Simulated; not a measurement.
# K: a listed cell, distorted in several ways, part 2 of 2

A set of self-consistent runs on K under random distortions, further strains and shifts, to map its energy surface near the listed cell.

DFT PBE, scalar-relativistic, plane waves, PAW. The steps go on from the part before.

## Step 5: A distortion that keeps the symmetry

What differs from the listed cell: strain xx, yy, zz, yz, xz, xy = -4.4, -4.4, +1.6, +0.0, +0.0, +0.0 %.

Contents of input.yaml:

```yaml
crystal:
  lattice:
    - [-2.1104002218, 2.1104002218, 8.1725903663]
    - [2.1104002218, -2.1104002218, 8.1725903663]
    - [2.1104002218, 2.1104002218, -8.1725903663]
  atoms:
    - { symbol: K, position: [0.25, 0.75, 0.5] }
    - { symbol: K, position: [0.5, 0.5, 0.0] }
basis:
  ecutwfc: 420
kpoints:
  mp_grid: { grid: [14, 14, 14] }
hamiltonian:
  xc: pbe
scf:
  occupations: { method: gaussian, width: 0.1 }
output:
  forces: true
  stress: true
  eigenvalues: true
```

Command:

```bash
$ dft run input.yaml --threads 1 --pin off --max-ram 1331MiB --backend cpu --events-out ev --progress --plain --runs-dir out
```

Standard output:

```text
Warning: RAYON_NUM_THREADS=1 ignored (pool sized by the plan → 1); use --threads N
basis.fft_grid_basis auto: the FFT boxes are laid along the combinations [[1, 0, 1], [0, 1, 1], [0, 0, 1]] of the cell's own vectors, 4.221, 4.221 and 8.701 Å long. The dense box has 30×30×60 points. Along the cell's own vectors, as sized, it would have 60×60×60, 4.00 times as many. Of the 16 symmetry operations that the crystal satisfies within crystal.symmetry.tolerance (time reversal apart; of a slab, those that keep its plane) the dense box along the cell's own vectors carries 16, and the one as laid loses 14 of those. basis.fft_grid_basis: typed keeps the cell's own vectors: state it where this run's energies or levels are differenced outside the engine with another run's, or held beside a run that keeps those vectors.
Engine: dft, x86_64-unknown-linux-gnu
Pseudopotentials: kind: paw
Pseudopotential: K, paw, valence charge 9, recommended cutoff 420 eV (normal), K.paw
Functional definition: PBE
  parameter kappa = 0.804
  parameter beta = 0.06672455060314922
  exchange = pbe_x(kappa = kappa, mu = beta*pi^2/3)
  correlation = pbe_c(beta = beta)
Crystal: 2 atoms, lattice volume = 145.596 Å³
Basis set: ecut = 420 eV, 2847 PW (Γ), FFT grids on a1+a3, a2+a3, a3, exchange–correlation on 60×60×120 points (8 copies of the dense FFT grid, shifted against one another)
Bands: 13, of which v1, the nominal top of the filled ones, is band 9 counted from 1 (8 counted from 0)
Symmetry: 16 space group operations
Space group: I41/amd (ITA 141), of the structure as read, at distance tolerance 5.3e-5 Å
k-points: 244 of 2744
Non-local potential: K, projectors of the file, l = 0: 3, l = 1: 2, l = 2: 2
PAW form: soft (Blöchl's): semilocal exchange-correlation on the pseudo side does not see the compensation charge
PAW one-centre angular grid: K, 110 points (default); XC on 64 Gauss nodes
Initial density: superposition of atomic densities (neutral atoms: chi_scale 0, normalization atom), corrected by the library's trained network
Initial wavefunctions: pseudopotential atomic-orbital guess
Functional: x = pbe(κ = 0.804, μ = 0.2195149727645171), c = pbe(β = 0.06672455060314922)
SCF iter   1: F=—  HF=-3075.435374 eV  |F-HF|=—  |Δ(HF+E_count)|=         —  Δρ=5.29e-4  dr2=6.15e-4  ethr=1.77e-3  ⟨swp⟩=6.1  Hψ=20508  notcnv=0
preconditioner: auto → Kerker (q_TF=auto, 1.926 Å⁻¹)  [metal: Δε(μ)=0.011 eV  Ē_g=2.580 eV  σ=0.100 eV  W_gap=0.06  n_scr=20 (ndim 8)  ℏωp=4.4 eV  f_vac=0.000  D(μ)=1.55/eV (n_scr^D=2)]
SCF iter   2: F=—  HF=-3075.434583 eV  |F-HF|=—  |Δ(HF+E_count)|=   7.90e-4  Δρ=3.85e-4  dr2=3.86e-4  ethr=3.42e-6  ⟨swp⟩=2.3  Hψ=6810  notcnv=0
SCF iter   3: F=—  HF=-3075.434867 eV  |F-HF|=—  |Δ(HF+E_count)|=   2.84e-4  Δρ=2.46e-4  dr2=9.30e-5  ethr=2.15e-6  ⟨swp⟩=2.0  Hψ=5340  notcnv=0
SCF iter   4: F=—  HF=-3075.434885 eV  |F-HF|=—  |Δ(HF+E_count)|=   1.80e-5  Δρ=1.82e-4  dr2=5.50e-5  ethr=5.17e-7  ⟨swp⟩=1.0  Hψ=3141  notcnv=0
SCF iter   5: F=—  HF=-3075.434885 eV  |F-HF|=—  |Δ(HF+E_count)|=   7.79e-7  Δρ=1.25e-4  dr2=1.50e-5  ethr=3.06e-7  ⟨swp⟩=2.0  Hψ=5364  notcnv=0
SCF iter   6: F=—  HF=-3075.434879 eV  |F-HF|=—  |Δ(HF+E_count)|=   5.49e-6  Δρ=1.53e-5  dr2=3.31e-7  ethr=8.34e-8  ⟨swp⟩=2.0  Hψ=4812  notcnv=0
SCF iter   7: F=-3075.434879 eV  HF=-3075.434879 eV  |F-HF|=4.38e-8  |Δ(HF+E_count)|=   2.55e-8  Δρ=5.26e-6  dr2=5.78e-8  ethr=5.56e-10  ⟨swp⟩=5.7  Hψ=15737  notcnv=0
SCF 1 converged in 7 iterations: F = -3075.434879 eV  dr2 = 5.78e-8
SCF converged after 7 iterations
Free energy (F): -3075.434879 eV
Harris-Foulkes:  -3075.434879 eV  (|F-HF|=4.38e-8)
Internal energy: -3075.427161 eV  (E = F + TS)
E sigma→0 (E₀):  -3075.431020 eV
Entropy (-TS):   -0.007718 eV (-3.859 meV/atom)
Fermi energy:    1.835254 eV
--- Per-component energies (eV) ---
  E_band       = -286.325704
  E_kinetic    = 504.510190
  E_local      = -1520.529470  (includes V_loc(G=0)·N_el)
  E_nonlocal   = 25.970628
  E_hartree    = 543.857811
  E_xc         = -267.580724
  E_vxc        = -326.166800  (∫ρ·V_xc dr)
  E_paw        = -1563.727622  (= ΣΔE_a)
  E_vpaw       = -57.836032  (= ΣTr[D̂ρ^β])
  E_aug_tail   = -0.000007  (compensation charges beyond the density's cutoff)
  E_ewald      = -797.927967
  E_smearing   = -0.007718  (= −TS)
  E_closure    = 0.000000  (closes the sum)
  Σ components = -3075.434879   (vs F -3075.434879, Δ=0.00e0)
--- Forces (eV/Å), atoms counted from 1 ---
  atom   1  K     -0.00000000     0.00000000     0.00000000
  atom   2  K     -0.00000000    -0.00000000     0.00000000
  max |Σ_I F_I| component: 6.51e-19 eV/Å
--- Stress (GPa, compression-positive) ---
        0.324544       0.000000       0.000000
        0.000000       0.324544       0.000000
        0.000000       0.000000      -0.067191
  P = ⅓ Tr σ = 0.1940 GPa (1.940 kbar)
--- Band table (eV; the first three rows and the last of 244) ---
  k-point 0: bands = ["-30.4137", "-30.4103", "-13.9256", "-13.8571", "-13.8533", "-13.8533", "-13.8508", "-13.8508", "-0.3530", "1.8661", "2.0824", "5.0162", "5.0193"]
  k-point 1: bands = ["-30.4132", "-30.4098", "-13.9237", "-13.8601", "-13.8581", "-13.8558", "-13.8551", "-13.8545", "-0.2533", "1.9739", "2.1352", "4.9835", "4.9897"]
  k-point 2: bands = ["-30.4115", "-30.4085", "-13.9184", "-13.8718", "-13.8710", "-13.8696", "-13.8670", "-13.8547", "0.0408", "2.2870", "2.2954", "4.8987", "4.9169"]
  k-point 243: bands = ["-30.4120", "-30.4120", "-13.8915", "-13.8915", "-13.8566", "-13.8566", "-13.8475", "-13.8475", "0.2796", "0.2796", "4.0637", "4.0637", "5.0724"]
```

Wall time 45 s (1 thread of an x86-64 CPU, shared host).

The SCF converged, but the job hit its time limit in the analysis after it, so its record is incomplete and it isn't used below.

## Step 6: All points side by side

This closing draws on all 2 parts.

| step | case | energy (meV/atom) | pressure (GPa) | largest force (eV/Å) | gap on the mesh (eV) |
| --- | --- | --- | --- | --- | --- |
| 2 | random moves and strain, cell strained | +0.0 | 0.2 | 0.03 | 0.00 |
| 3 | a change within a subgroup | -0.3* | -0.2 | 0.01 | 0.00 |
| 4 | a change within a subgroup | +3.0* | 0.1 | 0.05 | 0.00 |
| 5 | a distortion that keeps the symmetry | timeout |  |  |  |

Energies are counted from step 2, with the smearing taken to zero; a star marks another k mesh, which can shift energies by itself, so starred rows don't rank against the others. A gap of 0.00 means none on the mesh at this level.

What this shows: The distorted cells of the listed formula and level show no gap on the mesh.
